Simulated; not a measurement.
# AlN: As on a Al site, part 2 of 4

Aim: put As on a Al site into a supercell of AlN (P6_3mc host), relax it, and see where its spin, its levels and any extra charge sit.

DFT PBE, scalar-relativistic, plane waves, PAW. Earlier steps stand in the parts before.

## Step 4: The neutral defect

The COD entry's cell or inner coordinates are ideal or old and differ from later refinements, so a difference from it is no clean test against experiment.

File input.yaml:

```yaml
crystal:
  lattice:
    - [-4.6695, 2.695937, 4.981]
    - [4.6695, -2.695937, 4.981]
    - [4.6695, 8.087811, -4.981]
  atoms:
    - { symbol: As, position: [0.1631019076, -0.0032324985, 0.166674871], spin: 0.2 }
    - { symbol: Al, position: [0.665656017, 0.4995662292, 0.1668090916] }
    - { symbol: Al, position: [0.5051006708, 0.8323950722, 0.3380467659] }
    - { symbol: Al, position: [-0.0019393516, 0.3375700894, 0.3359255716] }
    - { symbol: Al, position: [0.8342320931, 0.6689247589, 0.5019483217] }
    - { symbol: Al, position: [0.3361295175, 0.1683151208, 0.5052226924] }
    - { symbol: Al, position: [0.1660883345, 0.4989500482, 0.6663712351] }
    - { symbol: Al, position: [0.6666968287, -0.0005316497, 0.6674299947] }
    - { symbol: Al, position: [0.4991540785, 0.3334140926, 0.8316181648] }
    - { symbol: Al, position: [-0.002205017, 0.8295680433, 0.8284402746] }
    - { symbol: Al, position: [0.8290852015, 0.168200117, -0.001990701] }
    - { symbol: Al, position: [0.3339203533, 0.6608206857, -0.0045737676] }
    - { symbol: Al, position: [0.2519187773, 0.4224757575, 0.1669065018] }
    - { symbol: Al, position: [0.7413637457, 0.9153544995, 0.1669226672] }
    - { symbol: Al, position: [0.5902571114, 0.2546416072, 0.3365237052] }
    - { symbol: Al, position: [0.0815554376, 0.7461681071, 0.3364392298] }
    - { symbol: Al, position: [0.9171883507, 0.0837068123, 0.5011814007] }
    - { symbol: Al, position: [0.4167818177, 0.5822260119, 0.5003876227] }
    - { symbol: Al, position: [0.25047294, 0.916241402, 0.6670050613] }
    - { symbol: Al, position: [0.7504065391, 0.4161994552, 0.6667351351] }
    - { symbol: Al, position: [0.5828608375, 0.7492463739, 0.83258692] }
    - { symbol: Al, position: [0.083298804, 0.2486185289, 0.8334234281] }
    - { symbol: Al, position: [0.9119863136, 0.5761071009, -0.0029811785] }
    - { symbol: Al, position: [0.4205035937, 0.0848608924, -0.0026819729] }
    - { symbol: "N", position: [0.3767735424, 0.2083746853, 0.1670288897], spin: 0.2 }
    - { symbol: "N", position: [0.8595206665, 0.6934034092, 0.1667485991] }
    - { symbol: "N", position: [0.6898333287, 0.0249824582, 0.3363041712] }
    - { symbol: "N", position: [0.19132062, 0.5211875687, 0.3331721351] }
    - { symbol: "N", position: [0.0235882054, 0.8588827528, 0.5021989672] }
    - { symbol: "N", position: [0.5239766108, 0.3563893026, 0.5002865017] }
    - { symbol: "N", position: [0.356715226, 0.689997485, 0.6662903811] }
    - { symbol: "N", position: [0.8573527955, 0.1906422066, 0.6675101247] }
    - { symbol: "N", position: [0.6880506336, 0.5232494065, 0.8314261985] }
    - { symbol: "N", position: [0.1905377953, 0.0228281142, 0.8334757008] }
    - { symbol: "N", position: [0.0249907288, 0.3544176352, 0.0006578546] }
    - { symbol: "N", position: [0.5205054488, 0.8555253502, -0.0024939349] }
    - { symbol: "N", position: [0.4423201242, 0.6132983672, 0.1668253683] }
    - { symbol: "N", position: [0.9112672327, 0.119489938, 0.167137524], spin: 0.2 }
    - { symbol: "N", position: [0.7766400275, 0.4485017524, 0.336385704] }
    - { symbol: "N", position: [0.2847678891, 0.9337716678, 0.3514903203], spin: 0.2 }
    - { symbol: "N", position: [0.107869573, 0.2732963885, 0.4998727242] }
    - { symbol: "N", position: [0.6099541077, 0.7724642108, 0.5031806285] }
    - { symbol: "N", position: [0.442799611, 0.1070819581, 0.6696375257] }
    - { symbol: "N", position: [0.9398191029, 0.6042972458, 0.6637488339] }
    - { symbol: "N", position: [0.7749153325, 0.9401115216, 0.8339070445] }
    - { symbol: "N", position: [0.2737827752, 0.4356990851, 0.83038191] }
    - { symbol: "N", position: [0.0998624117, 0.7473519864, -0.0187707583], spin: 0.2 }
    - { symbol: "N", position: [0.6070986431, 0.2787004162, -0.0026757469] }
magnetization:
  spin_polarized: true
basis:
  ecutwfc: 420
  fft_grid_basis: typed
kpoints:
  mp_grid: { grid: [2, 2, 2] }
hamiltonian:
  xc: pbe
  pseudopotentials: { kind: paw }
scf:
  occupations: { method: gaussian, width: 0.05 }
output:
  forces: true
  stress: false
  eigenvalues: true
  bader: true
  write_density: true
  volumetric_format: npy
  populations: true
```

Launch:

```console
dft run input.yaml --threads 4 --pin off --max-ram 10240MiB --backend cpu --events-out ev --progress --plain --runs-dir out
```

Standard output:

```text
Warning: RAYON_NUM_THREADS=4 ignored (pool sized by the plan → 4); use --threads N
Engine: dft, aarch64-unknown-linux-gnu
Pseudopotentials: kind: paw
Pseudopotential: As, paw, valence charge 15, recommended cutoff 420 eV (normal), As.paw
Pseudopotential: Al, paw, valence charge 3, recommended cutoff 420 eV (normal), Al.paw
Pseudopotential: N, paw, valence charge 5, recommended cutoff 420 eV (normal), N.paw
Functional definition: PBE
  parameter kappa = 0.804
  parameter beta = 0.06672455060314922
  exchange = pbe_x(kappa = kappa, mu = beta*pi^2/3)
  correlation = pbe_c(beta = beta)
Crystal: 48 atoms, lattice volume = 501.634 Å³
Basis set: ecut = 420 eV, 9797 PW (Γ), exchange–correlation on 100×100×144 points (8 copies of the dense FFT grid, shifted against one another)
Bands: 151, of which v1, the nominal top of the filled ones, is band 102 counted from 1 (101 counted from 0)
Symmetry: 1 space group operations
Space group: P1 (ITA 1), of the structure as read, at distance tolerance 7.9e-5 Å
Magnetic group: BNS 1.1 (UNI 1), of the structure as read, at distance tolerance 7.9e-5 Å
k-points: 8
Non-local potential: As, projectors of the file, l = 0: 2, l = 1: 2, l = 2: 3, l = 3: 1
Non-local potential: Al, projectors of the file, l = 0: 2, l = 1: 2, l = 2: 1
Non-local potential: N, projectors of the file, l = 0: 2, l = 1: 2, l = 2: 1
PAW form: soft (Blöchl's): semilocal exchange-correlation on the pseudo side does not see the compensation charge
PAW one-centre angular grid: As, 590 points (default); XC on 64 Gauss nodes
PAW one-centre angular grid: Al, 110 points (default); XC on 64 Gauss nodes
PAW one-centre angular grid: N, 110 points (default); XC on 64 Gauss nodes
Initial density: superposition of atomic densities (chi_scale 0.1, normalization cell, long waves kept (reshape's long-wave potential 0.03 eV rms))
Starting moments: Σ|m| = 1 μB on 5 of 48 sites
Initial wavefunctions: pseudopotential atomic-orbital guess
Functional: x = pbe(κ = 0.804, μ = 0.2195149727645171), c = pbe(β = 0.06672455060314922)
SCF iter   1: F=—  HF=-26529.680734 eV  |F-HF|=—  |Δ(HF+E_count)|=         —  Δρ=7.17e-2 (↑6.91e-2 ↓7.17e-2)  dr2=1.22e2  dr2_m=1.16e-1  M=0.000 μB ∫|m|=0.195 μB  β_m=0.30  ethr=3.10e-3  ⟨swp⟩=5.6  Hψ=10590  notcnv=0  defer=257
preconditioner: auto → Resta (q_TF=auto, 2.348 Å⁻¹)  ε∞=3.6  [insulator: Δε(μ)=2.029 eV  Ē_g=14.220 eV  σ=0.050 eV  W_gap=1.00  n_scr=108 (ndim 8)  ℏωp=23.1 eV  f_vac=0.000  D(μ)=0.00/eV (n_scr^D=0)  ε∞_Penn≈3.6]
spin=Collinear: Resta preconditioning applied to the charge; magnetization (m = ρ↑ − ρ↓) channel mixes plain (no charge-response kernel on spin).
SCF iter   2: F=—  HF=-26501.808330 eV  |F-HF|=—  |Δ(HF+E_count)|=    2.79e1  Δρ=3.41e-2 (↑3.26e-2 ↓3.41e-2)  dr2=2.81e1  dr2_m=5.99e-2  M=0.000 μB ∫|m|=0.156 μB  β_m=0.30  ethr=3.10e-3  ⟨swp⟩=2.9  Hψ=4494  notcnv=0  defer=678
SCF iter   3: F=—  HF=-26494.640560 eV  |F-HF|=—  |Δ(HF+E_count)|=    7.17e0  Δρ=1.74e-2 (↑1.74e-2 ↓1.71e-2)  dr2=2.99e0  dr2_m=3.18e-2  M=0.000 μB ∫|m|=0.125 μB  β_m=0.30  ethr=3.10e-3  ⟨swp⟩=3.5  Hψ=3513  notcnv=0  defer=678
[... 5 lines left out ...]
spin-set hold released at iteration 7 (site moments contracting): the magnetisation degrees of freedom join the quasi-Newton model from the next iteration; the mixer history was flushed
[... 5 lines left out ...]
SCF iter  13: F=—  HF=-26494.305257 eV  |F-HF|=—  |Δ(HF+E_count)|=   1.54e-8  Δρ=8.60e-7 (↑8.04e-7 ↓8.60e-7)  dr2=1.04e-8  dr2_m=1.19e-9  M=0.000 μB ∫|m|=0.000 μB  β_m=0.66  ethr=4.90e-11  ⟨swp⟩=15.1  Hψ=14293  notcnv=0
SCF iter  14: F=—  HF=-26494.305257 eV  |F-HF|=—  |Δ(HF+E_count)|=  9.39e-10  Δρ=3.98e-7 (↑3.50e-7 ↓3.98e-7)  dr2=1.19e-9  dr2_m=3.86e-10  M=0.000 μB ∫|m|=0.000 μB  β_m=0.73  ethr=5.10e-12  ⟨swp⟩=3.0  Hψ=4557  notcnv=0
SCF iter  15: F=-26494.305257 eV  HF=-26494.305257 eV  |F-HF|=3.27e-11  |Δ(HF+E_count)|=  6.88e-10  Δρ=1.66e-7 (↑1.66e-7 ↓1.47e-7)  dr2=2.43e-10  dr2_m=6.42e-11  M=0.000 μB ∫|m|=0.000 μB  ethr=1.00e-12  ⟨swp⟩=2.0  Hψ=4112  notcnv=0
SCF 1 converged in 15 iterations: F = -26494.305257 eV  dr2 = 2.43e-10
WARN: the starting moments were not kept: the SCF closed with an absolute magnetisation of 1.3e-5 μB, where they sum to 1 μB in size (5 sites). That is at most 0.1 of that sum. Measured as dr2_m measures the in/out step, that magnetisation stands 1.6e-11 eV from none, at or under the dr2_threshold of 1.0e-7 eV: it is no larger than a step whose dr2_m would equal this threshold. The system may hold no moment; this SCF shows only that its start led to no more than that. To try another start: raise the starting moments (crystal.atoms[].spin, magnetization.per_species, magnetization.initial_magnetization, or on a non-collinear deck that types none of these the spinor_matrix: blocks that start its atoms; where the total moment is fixed, keep their sum and leave initial_magnetization as it is; typed ones take the place of any that the run laid by itself, positive ones on a crystal's lanthanoids without a Hubbard term where scf.initial_density.shell_occupations: [] is typed) or, if the notice of its spin-set hold's release reads "site moments contracting" or "site moments show no strong build", lengthen the hold (scf.mixing.spin_hold: { on: { confirm: 4 } }). Each may lead to a state that holds a moment. A second SCF, from the converged charge density, with the starting moments and any scf.initial_density.shell_occupations laid on it anew, would have followed, and was not run: the deck does not ask for one (magnetization.retry_lost_moments is false, the default). To let it run, set magnetization.retry_lost_moments: true and run the deck again, where that key's refused combinations let it; where memory then withholds it, that run's warning says so.
SCF converged after 15 iterations
Magnetization: 0.0000 μB (102.0000 up, 102.0000 down)
Absolute magnetization: 0.0000 μB (∫|ρ↑−ρ↓|, with the PAW one-centre terms)
Spin contamination: 0.0000 ħ² per cell (⟨S²⟩ above its minimum at these occupations)
Per-site moments (μB) at R_I (Å): [(-4.4340613021159864e-7, 0.8618397439147367), (-1.0155690189574555e-8, 0.7793735704058293), (3.080448764243075e-8, 0.7672472174271793), (3.3407658274947775e-8, 0.765665357631271), (-8.57577255298921e-9, 0.7689848321232667), (3.449888611777038e-8, 0.768426644051283), (-5.832665962262591e-10, 0.776649063239016), (-6.901227109809637e-10, 0.7765301350031149), (-8.6719045371905e-9, 0.7692766110613786), (3.65026173825829e-8, 0.7674937434981598), (3.4444840692861334e-8, 0.7661235932995702), (3.1862065311927144e-8, 0.765807728841231), (-8.072352612917099e-10, 0.7759281689415825), (4.0109953738908174e-8, 0.7718470896517272), (-2.88459817203327e-9, 0.7739868017521705), (3.969123570647613e-8, 0.7750221684918847), (-5.120286568664331e-9, 0.7765026408056852), (-3.829371272182203e-9, 0.7789709789632758), (-5.711119662942207e-9, 0.7781220727662367), (-6.021351544839494e-9, 0.7779946605885351), (-5.1841422236331566e-9, 0.7765602574841035), (-3.5588563067216927e-9, 0.779023759811569), (4.0411655498606604e-8, 0.7735973619407479), (-2.639129247873968e-9, 0.7745568088636227), (1.3656678222973722e-6, 0.7739868017521705), (-9.883223391953723e-9, 0.784671605099037), (1.5074089105405414e-7, 0.7785351935882), (1.424948084528156e-7, 0.7779045176799081), (1.3184671212357762e-7, 0.7765026408056852), (4.504204278731175e-8, 0.7791982313467273), (7.581377579137557e-9, 0.7789709789632758), (8.95496048696858e-9, 0.779023759811569), (1.3541159504078364e-7, 0.7765602574841035), (4.4170391045230745e-8, 0.7792480180296789), (1.411461864986369e-7, 0.7778135984969767), (1.5275452375098223e-7, 0.778535265085058), (1.703019357793883e-7, 0.7795145853486269), (-9.78765857576975e-7, 0.765665357631271), (2.1938808668444503e-7, 0.7689848321232667), (-8.104636186336239e-7, 0.7672472174271793), (1.950104325073764e-8, 0.7797427896821995), (6.732517155765912e-8, 0.770996335914574), (8.364729049321119e-8, 0.7705945944222858), (8.30898211424775e-8, 0.7703809420664703), (1.938894538765293e-8, 0.779882301224699), (6.317195987281008e-8, 0.7705768382003017), (-9.194929356028533e-7, 0.765807728841231), (2.2316470247144308e-7, 0.7692766110613786)]
Free energy (F): -26494.305257 eV
Harris-Foulkes:  -26494.305257 eV  (|F-HF|=3.27e-11)
Internal energy: -26494.305257 eV  (E = F + TS)
E sigma→0 (E₀):  -26494.305257 eV
Fermi energy:    10.632973 eV
--- Per-component energies (eV) ---
  E_band       = 140.156239
  E_kinetic    = 3913.814639
  E_local      = -7694.876141  (includes V_loc(G=0)·N_el)
  E_nonlocal   = 652.931432
  E_hartree    = 3116.288711
  E_xc         = -2486.742877
  E_vxc        = -2645.231759  (∫ρ·V_xc dr)
  E_paw        = -15649.743347  (= ΣΔE_a)
  E_vpaw       = -319.061733  (= ΣTr[D̂ρ^β])
  E_aug_tail   = 0.002338  (compensation charges beyond the density's cutoff)
  E_ewald      = -8345.980012
  E_smearing   = -0.000000  (= −TS)
  E_closure    = 0.000000  (closes the sum)
  Σ components = -26494.305257   (vs F -26494.305257, Δ=0.00e0)
--- Forces (eV/Å), atoms counted from 1 ---
  atom   1  As    -0.00304650    -0.00460702     0.02637587
  atom   2  Al    -0.00734804     0.00208885    -0.02090751
  atom   3  Al    -0.00586708     0.00456158     0.00149956
  atom   4  Al     0.00433487     0.01312131    -0.00361064
  atom   5  Al     0.00279008     0.00738141     0.00552531
  atom   6  Al     0.01418855     0.00632861     0.00620157
  atom   7  Al    -0.00089934    -0.00325714     0.00431452
  atom   8  Al     0.00384346     0.00089193     0.00467956
  atom   9  Al    -0.00414064    -0.00364940     0.00493624
  atom  10  Al     0.00697398    -0.02277376     0.00925395
  atom  11  Al    -0.00669466    -0.01312327    -0.00279443
  atom  12  Al    -0.01017153     0.01100033     0.00501790
  atom  13  Al    -0.00850690     0.00346775     0.00301740
  atom  14  Al     0.00829792    -0.00710182    -0.01485776
  atom  15  Al     0.00787788    -0.00631806     0.00760817
  atom  16  Al     0.00782576     0.00889378    -0.02066860
  atom  17  Al     0.00557503     0.01219469     0.00031394
  atom  18  Al     0.00005203     0.01317009    -0.00256143
  atom  19  Al    -0.00032901     0.00499043    -0.00000761
  atom  20  Al    -0.00534405    -0.00315742    -0.00404846
  atom  21  Al    -0.01077786    -0.00769259     0.00174908
  atom  22  Al    -0.01248444    -0.00745745    -0.00352942
  atom  23  Al     0.00195534    -0.00879573    -0.02914031
  atom  24  Al     0.01040603    -0.00264102     0.01131174
  atom  25  N     -0.00715321     0.00279405     0.00476953
  atom  26  N      0.00171604    -0.00094736     0.00048268
  atom  27  N     -0.00640890    -0.00677176     0.00027134
  atom  28  N     -0.00734842    -0.00468010     0.00159888
  atom  29  N     -0.00610883    -0.00937822     0.00057129
  atom  30  N     -0.00251643    -0.00674798    -0.00170099
  atom  31  N      0.00053264    -0.00062767     0.00014217
  atom  32  N     -0.00153733    -0.00080761     0.00037394
  atom  33  N      0.00499678     0.00868271     0.00351012
  atom  34  N      0.00325971     0.00706806    -0.00310714
  atom  35  N      0.00100823     0.00862488     0.00592358
  atom  36  N      0.00382057     0.00767116    -0.00262328
  atom  37  N      0.00814587    -0.00389272     0.01025380
  atom  38  N      0.00635119    -0.00574163    -0.00558603
  atom  39  N     -0.00661993     0.00027529     0.00710312
  atom  40  N     -0.00989879    -0.00939207    -0.00228779
  atom  41  N     -0.00685236    -0.01039470     0.00035630
  atom  42  N      0.00082212    -0.01205982    -0.00239181
  atom  43  N     -0.00398823    -0.00462279    -0.00558692
  atom  44  N      0.00128604     0.00914076    -0.00453449
  atom  45  N      0.00400899     0.00994614    -0.00045657
  atom  46  N      0.01437883     0.00264337    -0.00328939
  atom  47  N      0.01253670     0.01620249     0.00081098
  atom  48  N     -0.00294575     0.00550286     0.00571579
  max |Σ_I F_I| component: 3.58e-6 eV/Å
--- Band table (eV; the first three rows and the last of 16) ---
[... 4 lines left out ...]
--- Löwdin populations: 48 sites ---
  site symbol       q [e]    m [muB]
     0     As     14.0433    -0.0000
     1     Al      1.8994    -0.0000
     2     Al      1.9083     0.0000
     3     Al      1.9098     0.0000
     4     Al      1.9026    -0.0000
     5     Al      1.9075     0.0000
     6     Al      1.8972    -0.0000
     7     Al      1.8974    -0.0000
     8     Al      1.9026    -0.0000
     9     Al      1.9079     0.0000
    10     Al      1.9100     0.0000
    11     Al      1.9086     0.0000
    12     Al      1.9097    -0.0000
    13     Al      1.9135     0.0000
    14     Al      1.9067    -0.0000
    15     Al      1.9118     0.0000
    16     Al      1.9006    -0.0000
    17     Al      1.8992    -0.0000
    18     Al      1.8984    -0.0000
    19     Al      1.8984    -0.0000
    20     Al      1.9007    -0.0000
    21     Al      1.8992    -0.0000
    22     Al      1.9120     0.0000
    23     Al      1.9069    -0.0000
    24      N      5.9453     0.0000
    25      N      6.0248     0.0000
    26      N      6.0386     0.0000
    27      N      6.0376     0.0000
    28      N      6.0401     0.0000
    29      N      6.0352     0.0000
    30      N      6.0345     0.0000
    31      N      6.0344     0.0000
    32      N      6.0402     0.0000
    33      N      6.0350     0.0000
    34      N      6.0377     0.0000
    35      N      6.0385     0.0000
    36      N      6.0359     0.0000
    37      N      5.9637    -0.0000
    38      N      6.0433     0.0000
    39      N      5.9559    -0.0000
    40      N      6.0353     0.0000
    41      N      6.0426     0.0000
    42      N      6.0424     0.0000
    43      N      6.0424     0.0000
    44      N      6.0349     0.0000
    45      N      6.0427     0.0000
    46      N      5.9593    -0.0000
    47      N      6.0429     0.0000
  spilling = 0.007674 (of n_electrons = 204.000000)
--- Bader charges: 48 sites ---
  site symbol  charge [e]  shift [e]    m [muB]
     0     As      1.2086     0.0009     0.0000
     1     Al      2.4353     0.0012     0.0000
     2     Al      2.4406     0.0013     0.0000
     3     Al      2.4406     0.0014     0.0000
     4     Al      2.4415     0.0014     0.0000
     5     Al      2.4395     0.0013     0.0000
     6     Al      2.4378     0.0012     0.0000
     7     Al      2.4378     0.0012     0.0000
     8     Al      2.4415     0.0014     0.0000
     9     Al      2.4395     0.0014     0.0000
    10     Al      2.4406     0.0014     0.0000
    11     Al      2.4408     0.0014     0.0000
    12     Al      2.4368     0.0013     0.0000
    13     Al      2.4378     0.0013     0.0000
    14     Al      2.4375     0.0013     0.0000
    15     Al      2.4373     0.0013     0.0000
    16     Al      2.4371     0.0012     0.0000
    17     Al      2.4376     0.0012     0.0000
    18     Al      2.4375     0.0012     0.0000
    19     Al      2.4374     0.0012     0.0000
    20     Al      2.4370     0.0012     0.0000
    21     Al      2.4376     0.0012     0.0000
    22     Al      2.4375     0.0013     0.0000
    23     Al      2.4374     0.0013     0.0000
    24      N     -2.1332     0.0009     0.0000
    25      N     -2.4177     0.0010     0.0000
    26      N     -2.4391     0.0012     0.0000
    27      N     -2.4387     0.0012     0.0000
    28      N     -2.4401     0.0013     0.0000
    29      N     -2.4354     0.0012     0.0000
    30      N     -2.4363     0.0012     0.0000
    31      N     -2.4362     0.0012     0.0000
    32      N     -2.4402     0.0013     0.0000
    33      N     -2.4353     0.0012     0.0000
    34      N     -2.4387     0.0012     0.0000
    35      N     -2.4392     0.0012     0.0000
    36      N     -2.4373     0.0012     0.0000
    37      N     -2.1398     0.0011     0.0000
    38      N     -2.4417     0.0014     0.0000
    39      N     -2.1303     0.0007     0.0000
    40      N     -2.4367     0.0012     0.0000
    41      N     -2.4415     0.0014     0.0000
    42      N     -2.4408     0.0014     0.0000
    43      N     -2.4408     0.0014     0.0000
    44      N     -2.4366     0.0012     0.0000
    45      N     -2.4416     0.0014     0.0000
    46      N     -2.1341     0.0009     0.0000
    47      N     -2.4413     0.0014     0.0000
  estimated error of the sums over rays = 5.9e-4 e
```

Wall time 2.8 min (4 threads of Arm Neoverse V2, shared host); peak memory 2.3 GiB.

Density of the defect cell less that of the perfect one in a lattice plane of the grid's cell (edges 7.34 and 7.34 Å, at 0.167 of the third edge), which holds As and Al and N.

Ten even steps from ' ' (-1.41 e/Å³) to '@' (28.70 e/Å³):
```
    ..--==::                                    
                                                
                                                
                                                
                                                
                                                
                                                
                                                
                                                
                                                
                                                
                                                
                                                
                                                
                                                
                                                
                                                
                                                
      ::==::                                    
    ..**@@++..                                  
```
Columns run along the first of these edges and rows up along the second, over one cell in 24 and 20 even steps from the bottom left corner. Atoms in the plane (fractional): As at (0.16, 1.00), Al at (0.67, 0.50), Al at (0.25, 0.42), Al at (0.74, 0.92), N at (0.38, 0.21), N at (0.86, 0.69), N at (0.44, 0.61), N at (0.91, 0.12).

(Part 2 of 4 ends here.)
